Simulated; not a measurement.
**Si (111): a search for reconstruction**

Aim: for Si, test whether the (111) surface reconstructs in a wider cell.

Computed with an electronic-structure code (DFT PBEsol, scalar-relativistic, plane waves, PAW, unless a step's input says otherwise).

2 further runs of the same task are left out: 2 set aside as unsound or not needed.

## (1) Starting point

It takes space group Fd-3m (No. 227, cubic). Conventional cell: a = 5.433 Å, b = 5.433 Å, c = 5.433 Å, α = 90.00°, β = 90.00°, γ = 90.00°. Si (site symmetry -43m) has 4 Si at 2.35 Å in its first shell of neighbours.

Structure file:

```
Si
1.0
     0.00000    2.71650    2.71650
     2.71650    0.00000    2.71650
     2.71650    2.71650    0.00000
Si
2
Direct
  0.50000 0.50000 0.50000
  0.75000 0.75000 0.75000
```

This cell was relaxed beforehand with the same method: volume 20.05 Å³/atom, gap on the mesh 0.46 eV.

## (2) Slab for the search

Planes are indexed in the bulk's conventional cell (Fd-3m (No. 227)), a = 5.433 Å, b = 5.433 Å, c = 5.433 Å, α = 90.00°, β = 90.00°, γ = 90.00°.

A (111) slab, 7.1 Å thick as cut, with 15 Å of vacuum, in a 2×1 surface cell; its outer planes are Si (top) and Si (bottom).

The slab as cut. Its planes from the bottom up:

```tsv
plane	atoms per cell	height over the lowest (Å)
1	Si2	0.00
2	Si2	0.78
3	Si2	3.14
4	Si2	3.92
5	Si2	6.27
6	Si2	7.06
```

## (3) Symmetric start

File input.yaml:

```yaml
crystal:
  lattice:
    - [7.6834336566, 0.0, 0.0]
    - [-1.9208584142, 3.3270243675, 0.0]
    - [0.0, 0.0, 22.0576844742]
  atoms:
    - { symbol: Si, position: [0.6666666667, 0.6666666667, 0.3400175575] }
    - { symbol: Si, position: [0.1666666667, 0.6666666667, 0.3400175575] }
    - { symbol: Si, position: [0.5, 0.0, 0.3755692114] }
    - { symbol: Si, position: [0.0, 0.0, 0.3755692114] }
    - { symbol: Si, position: [0.0, 0.0, 0.4822241731] }
    - { symbol: Si, position: [0.5, 0.0, 0.4822241731] }
    - { symbol: Si, position: [0.8333333333, 0.3333333333, 0.5177758269] }
    - { symbol: Si, position: [0.3333333333, 0.3333333333, 0.5177758269] }
    - { symbol: Si, position: [0.3333333333, 0.3333333333, 0.6244307886] }
    - { symbol: Si, position: [0.8333333333, 0.3333333333, 0.6244307886] }
    - { symbol: Si, position: [0.1666666667, 0.6666666667, 0.6599824425] }
    - { symbol: Si, position: [0.6666666667, 0.6666666667, 0.6599824425] }
basis:
  ecutwfc: 420
kpoints:
  mp_grid: { grid: [5, 9, 1] }
hamiltonian:
  xc: pbesol
scf:
  occupations: { method: gaussian, width: 0.05 }
output:
  forces: true
  eigenvalues: true
  write_density: true
  write_potential: true
  elf: true
  volumetric_format: npy
relax:
  adjacent_minimum: "off"
  f_tol: 0.02
  max_steps: 90
  constraints: [{ sites: [0, 1, 2, 3] }]
efield:
  axis: 3
  dipole_correction: true
  ramp_width: 0.04
```

Run with:

```console
$ dft run input.yaml --threads 2 --pin off --max-ram 5120MiB --backend cpu --events-out ev --progress --plain --runs-dir out
```

The log of the run:

```text
Warning: crystal.symmetry: narrowed to the stabiliser of the k-point mesh — unitary ops 4 → 2; excluded 2 operations that carry a point of the 5×9×1 mesh (shift [0, 0, 0]) off the mesh (the run samples exactly the mesh kpoints.mp_grid names, as under crystal.symmetry.detect: false, and its converged state has the mesh's symmetry, not the crystal's; ε∞, the Born charges and the force constants of a linear response (`dielectric:` by the response, `phonons.method: dfpt`) are averaged over those of the crystal's operations that the state keeps within a tolerance, where `mesh_tensors`, `unaveraged_element` or `gamma_mean_max_change_ev_ang2` stands beside them; a row that `dielectric.field_direction` solves alone is averaged likewise, with nothing beside; a Γ-centred mesh of equal divisions is mapped onto itself by every operation and keeps the whole group, as does a half-shifted one under kpoints.further_shifts: images)
Warning: RAYON_NUM_THREADS=2 ignored (pool sized by the plan → 2); use --threads N
Engine: dft, aarch64-unknown-linux-gnu
Pseudopotentials: kind: paw
Pseudopotential: Si, paw, valence charge 4, recommended cutoff 420 eV (normal), Si.paw
Functional definition: PBEsol
  exchange = pbesol_x
  correlation = pbesol_c
Crystal: 12 atoms, lattice volume = 563.860 Å³
Basis set: ecut = 420 eV, 10987 PW (Γ), exchange–correlation on 108×54×300 points (8 copies of the dense FFT grid, shifted against one another)
Bands: 36, of which v1, the nominal top of the filled ones, is band 24 counted from 1 (23 counted from 0)
Symmetry: 2 space group operations
k-points: 23 of 45 (time reversal used)
Non-local potential: Si, projectors of the file, l = 0: 2, l = 1: 2, l = 2: 2
PAW form: soft (Blöchl's): semilocal exchange-correlation on the pseudo side does not see the compensation charge
PAW frozen core: Si, regenerated for the run's functional, and the local potential with it (the file was generated under x = pbe(κ = 0.804, μ = 0.2195149727645171), c = pbe(β = 0.06672455060314922))
PAW one-centre angular grid: Si, 110 points (default); XC on 64 Gauss nodes
Initial density: superposition of atomic densities (neutral atoms: chi_scale 0, normalization atom), corrected by the library's trained network
Initial wavefunctions: pseudopotential atomic-orbital guess
Functional: x = pbesol(κ = 0.804, μ = 0.12345679012345678), c = pbesol(β = 0.046)
SCF iter   1: F=—  HF=-7452.756561 eV  |F-HF|=—  |Δ(HF+E_count)|=         —  Δρ=3.06e-3  dr2=1.38e-1  ethr=1.77e-3  p=0.000 e·Å  D=5.93e-14 V/Å  ΔV_dip=-0.00 eV  dr2_dipole=2.48e-7  V_vac-E_F(+/−)=4.98/4.98 eV  ⟨swp⟩=9.7  Hψ=5474  notcnv=0  defer=33
efield: sawtooth ramp at fractional position 0.9800 (placed from the atoms, in the widest stretch of the axis that holds none; the zero of the levels goes with the place), width 0.0400; the density the first Hamiltonian is built on has a dipole p = 0.000 e·Å; the dipole correction subtracts the counter field D = 5.93e-14 V/Å, which shifts the + side's vacuum level by -0.00 eV against the − side's; the planar-averaged density in the ramp window peaks in size at 4.9e-5 e/Å³
preconditioner: auto → LDOS  [metal: Δε(μ)=0.006 eV  Ē_g=7.324 eV  σ=0.050 eV  W_gap=0.07  n_scr=44 (ndim 8)  ℏωp=10.8 eV  f_vac=0.485  D(μ)=6.42/eV (n_scr^D=24)  β→1.0]
SCF iter   2: F=—  HF=-7452.730857 eV  |F-HF|=—  |Δ(HF+E_count)|=   2.57e-2  Δρ=1.37e-3  dr2=3.37e-2  ethr=2.89e-4  p=-0.000 e·Å  D=-9.67e-6 V/Å  ΔV_dip=0.00 eV  dr2_dipole=1.82e-6  V_vac-E_F(+/−)=4.94/4.94 eV  ⟨swp⟩=3.1  Hψ=1761  notcnv=0  defer=127
SCF iter   3: F=—  HF=-7452.726600 eV  |F-HF|=—  |Δ(HF+E_count)|=   4.26e-3  Δρ=5.67e-4  dr2=6.23e-3  ethr=7.03e-5  p=0.000 e·Å  D=4.22e-6 V/Å  ΔV_dip=-0.00 eV  dr2_dipole=1.92e-7  V_vac-E_F(+/−)=4.93/4.93 eV  ⟨swp⟩=2.1  Hψ=1194  notcnv=0  defer=127
SCF iter   4: F=—  HF=-7452.725781 eV  |F-HF|=—  |Δ(HF+E_count)|=   8.19e-4  Δρ=2.18e-4  dr2=1.49e-3  ethr=1.30e-5  p=-0.000 e·Å  D=-3.41e-7 V/Å  ΔV_dip=0.00 eV  dr2_dipole=9.74e-9  V_vac-E_F(+/−)=4.91/4.91 eV  ⟨swp⟩=2.4  Hψ=1313  notcnv=0  defer=127
SCF iter   5: F=—  HF=-7452.725588 eV  |F-HF|=—  |Δ(HF+E_count)|=   1.93e-4  Δρ=4.81e-5  dr2=4.65e-5  ethr=3.09e-6  p=0.000 e·Å  D=6.95e-7 V/Å  ΔV_dip=-0.00 eV  dr2_dipole=1.45e-9  V_vac-E_F(+/−)=4.90/4.90 eV  ⟨swp⟩=2.2  Hψ=863  notcnv=0  defer=127
iter 6 did not close the SCF: its close was put off until two iterations running show no level that it waits for move by more than its bar (scf_convergence_deferred on its scf_iter line)
SCF iter   6: F=-7452.725589 eV  HF=-7452.725589 eV  |F-HF|=1.23e-7  |Δ(HF+E_count)|=   4.49e-7  Δρ=8.54e-6  dr2=9.08e-7  ethr=2.08e-8  p=-0.000 e·Å  D=-4.25e-8 V/Å  ΔV_dip=0.00 eV  dr2_dipole=3.42e-10  V_vac-E_F(+/−)=4.90/4.90 eV  ⟨swp⟩=25.8  Hψ=10401  notcnv=0
SCF iter   7: F=-7452.725589 eV  HF=-7452.725589 eV  |F-HF|=2.68e-8  |Δ(HF+E_count)|=   2.91e-7  Δρ=2.18e-6  dr2=7.75e-8  ethr=1.89e-9  p=0.000 e·Å  D=6.05e-8 V/Å  ΔV_dip=-0.00 eV  dr2_dipole=2.46e-12  V_vac-E_F(+/−)=4.90/4.90 eV  ⟨swp⟩=10.3  Hψ=6396  notcnv=0
SCF 1 converged in 7 iterations: F = -7452.725589 eV  dr2 = 7.75e-8
relax step   1: F+E_penalty+E_count = -7452.72558908 eV  Δ(F+E_penalty+E_count) = +0.000e0 eV  max|allowed force component| = 7.741e-1 eV/Å  Δτ_max = 0.0000 Å  (7 SCF iters, dr2 threshold 1.00e-5 eV, accepted)
[... 11 lines left out ...]
relax step   2: F+E_penalty+E_count = -7452.79983842 eV  Δ(F+E_penalty+E_count) = -7.425e-2 eV  max|allowed force component| = 3.193e-1 eV/Å  Δτ_max = 0.0476 Å  (5 SCF iters, dr2 threshold 3.75e-5 eV, accepted)
[... 10 lines left out ...]
relax step   3: F+E_penalty+E_count = -7452.81358650 eV  Δ(F+E_penalty+E_count) = -1.375e-2 eV  max|allowed force component| = 2.695e-2 eV/Å  Δτ_max = 0.0500 Å  (6 SCF iters, dr2 threshold 6.37e-6 eV, accepted)
[... 9 lines left out ...]
relax step   4: F+E_penalty+E_count = -7452.81377392 eV  Δ(F+E_penalty+E_count) = -1.874e-4 eV  max|allowed force component| = 1.171e-2 eV/Å  Δτ_max = 0.0097 Å  (6 SCF iters, accepted)
SCF converged after 6 iterations
Free energy (F): -7452.813774 eV
Harris-Foulkes:  -7452.813774 eV  (|F-HF|=5.47e-9)
Internal energy: -7452.805212 eV  (E = F + TS)
E sigma→0 (E₀):  -7452.809493 eV
Entropy (-TS):   -0.008562 eV (-0.714 meV/atom)
Fermi energy:    -0.176989 eV
Dipole field:    D = 0.005679 V/Å  (p = 0.017697 e·Å, saw-weighted, corrected)
Work function:   Φ+ = 4.8095 eV   Φ− = 4.9347 eV
Levels:          The Fermi level and band energies are counted from a zero that moves with the ramp; work functions are not
--- Per-component energies (eV) ---
  E_band       = -239.634459
  E_kinetic    = 473.929142
  E_local      = -10509.558306  (includes V_loc(G=0)·N_el)
  E_nonlocal   = 313.208629
  E_hartree    = 5032.389219
  E_xc         = -650.468310
  E_vxc        = -554.120908  (∫ρ·V_xc dr)
  E_paw        = -5985.538460  (= ΣΔE_a)
  E_vpaw       = -27.871186  (= ΣTr[D̂ρ^β])
  E_aug_tail   = 0.000076  (compensation charges beyond the density's cutoff)
  E_efield     = 0.000050  (sawtooth field / dipole correction)
  E_vefield    = -0.004340  (∫n·V_field dr)
  E_ewald      = 3872.854021
  E_core_change = 0.378728  (= ΣΔE_core)
  E_smearing   = -0.008562  (= −TS)
  E_closure    = -0.000000  (closes the sum)
  Σ components = -7452.813774   (vs F -7452.813774, Δ=0.00e0)
--- Forces (eV/Å), atoms counted from 1 ---
  atom   1  Si    -0.00469680    -0.00341689     0.51074451
  atom   2  Si    -0.00469680    -0.00341689     0.51074451
  atom   3  Si     0.00172499     0.00244984    -0.50689702
  atom   4  Si     0.00172499     0.00244984    -0.50689702
  atom   5  Si     0.00162725     0.00119972    -0.01170752
  atom   6  Si     0.00162725     0.00119972    -0.01170752
  atom   7  Si    -0.00040735    -0.00103541     0.00213077
  atom   8  Si    -0.00040735    -0.00103541     0.00213077
  atom   9  Si     0.00141869     0.00004112     0.00271258
  atom  10  Si     0.00141869     0.00004112     0.00271258
  atom  11  Si     0.00032630     0.00075927     0.00305799
  atom  12  Si     0.00032630     0.00075927     0.00305799
  max |Σ_I F_I| component: 8.26e-5 eV/Å
--- Band table (eV; the first three rows and the last of 23) ---
  k-point 0: bands = ["-11.8633", "-11.0571", "-10.1733", "-9.6199", "-9.0668", "-8.2454", "-7.2365", "-6.9595", "-6.6351", "-6.0028", "-3.7521", "-3.2817", "-2.8851", "-2.8560", "-2.2431", "-1.6311", "-1.2694", "-1.2614", "-0.8333", "-0.8095", "-0.8085", "-0.6608", "-0.3271", "-0.3190", "-0.0959", "0.6920", "0.7938", "1.3875", "1.4655", "2.0174", "2.1028", "2.3173", "2.6576", "2.8232", "2.8412", "3.1469"]
[... 3 lines left out ...]
--- Relaxed structure (4 steps of the walk, 4 accepted, 0 SCFs on fresh bases) ---
  F+E_penalty+E_count = -7452.81377392 eV   max|allowed force component| = 1.171e-2 eV/Å
  atoms:
    - { symbol: Si, position: [0.6666666667, 0.6666666667000001, 0.3400175575] }
    - { symbol: Si, position: [0.1666666667, 0.6666666667, 0.3400175575] }
    - { symbol: Si, position: [0.5, 0.0, 0.3755692114] }
    - { symbol: Si, position: [0.0, 0.0, 0.3755692114] }
    - { symbol: Si, position: [0.002066770395183728, 0.001707453236941696, 0.48435376623612114] }
    - { symbol: Si, position: [0.5020667703951837, 0.0017074532369416964, 0.48435376623612114] }
    - { symbol: Si, position: [0.8353123208918327, 0.3348311339603716, 0.5184367361106423] }
    - { symbol: Si, position: [0.3353123208918325, 0.3348311339603716, 0.5184367361106423] }
    - { symbol: Si, position: [0.33744810869651526, 0.33689277530443107, 0.6278196245056966] }
    - { symbol: Si, position: [0.8374481086965153, 0.33689277530443096, 0.6278196245056966] }
    - { symbol: Si, position: [0.1708389961349185, 0.6702992432045191, 0.6582335958852042] }
    - { symbol: Si, position: [0.6708389961349185, 0.6702992432045192, 0.6582335958852042] }
```

Run time: 2 min. Hardware: 2 threads of Arm Neoverse V1, shared host; peak memory 0.91 GiB.

Relaxation path:

```
step  E - E(step 1) (eV/cell)  largest force component (eV/Å)
   1                   0.0000                          0.7741
   2                  -0.0742                          0.3193
   3                  -0.0880                          0.0270
   4                  -0.0882                          0.0117
```

Step 1 is the start.

The cell repeats along c, and a dipole correction in the vacuum removes the field between the copies.

Atoms 1, 2, 3, 4 (counted from 1; the input counts from 0) are held at their places.

Read from this run: work function 4.81 eV (top face), 4.93 eV (bottom face); dipole along +c 0.018 e·Å per cell.

Density in a lattice plane of the grid's cell (edges 7.68 and 22.06 Å, at 0.000 of the third edge), which holds Si.

Values in e/Å³, 12 rows by 6 columns:
```
0.00 0.00 0.00 0.00 0.00 0.00
0.00 0.00 0.00 0.00 0.00 0.00
0.00 0.01 0.01 0.00 0.01 0.01
0.03 0.24 0.26 0.03 0.24 0.26
0.03 0.09 0.10 0.03 0.09 0.10
0.15 0.31 0.31 0.16 0.31 0.31
0.50 0.10 0.10 0.49 0.10 0.10
0.26 0.24 0.23 0.26 0.24 0.24
0.00 0.01 0.01 0.00 0.01 0.01
0.00 0.00 0.00 0.00 0.00 0.00
0.00 0.00 0.00 0.00 0.00 0.00
0.00 0.00 0.00 0.00 0.00 0.00
```
Columns run along the first of these edges and rows up along the second, over one cell in 6 and 12 even steps from the bottom left corner. Atoms in the plane (fractional): Si at (0.50, 0.38), Si at (0.00, 0.38), Si at (0.00, 0.48), Si at (0.50, 0.48).

ELF in the same plane.

Values, 12 rows by 6 columns:
```
0.00 0.00 0.00 0.00 0.00 0.00
0.00 0.00 0.00 0.00 0.00 0.00
0.00 0.10 0.11 0.00 0.10 0.11
0.03 0.72 0.76 0.03 0.72 0.75
0.02 0.25 0.27 0.02 0.25 0.27
0.26 0.81 0.80 0.25 0.81 0.80
0.89 0.29 0.28 0.89 0.29 0.29
0.44 0.72 0.72 0.45 0.73 0.72
0.01 0.11 0.11 0.01 0.11 0.12
0.00 0.00 0.00 0.00 0.00 0.00
0.00 0.00 0.00 0.00 0.00 0.00
0.00 0.00 0.00 0.00 0.00 0.00
```
Columns run along the first of these edges and rows up along the second, over one cell in 6 and 12 even steps from the bottom left corner. Atoms in the plane (fractional): Si at (0.50, 0.38), Si at (0.00, 0.38), Si at (0.00, 0.48), Si at (0.50, 0.48).

Both are smooth fields of the valence electrons: close to the nuclei they are not physical.

The highest ELF values outside the cores: 0.95 on the Si–Si line, 1.1 Å from Si; 0.92 beside Si, off the lines to its neighbours, 1.1 Å from Si.

[end of part 1 of 3]
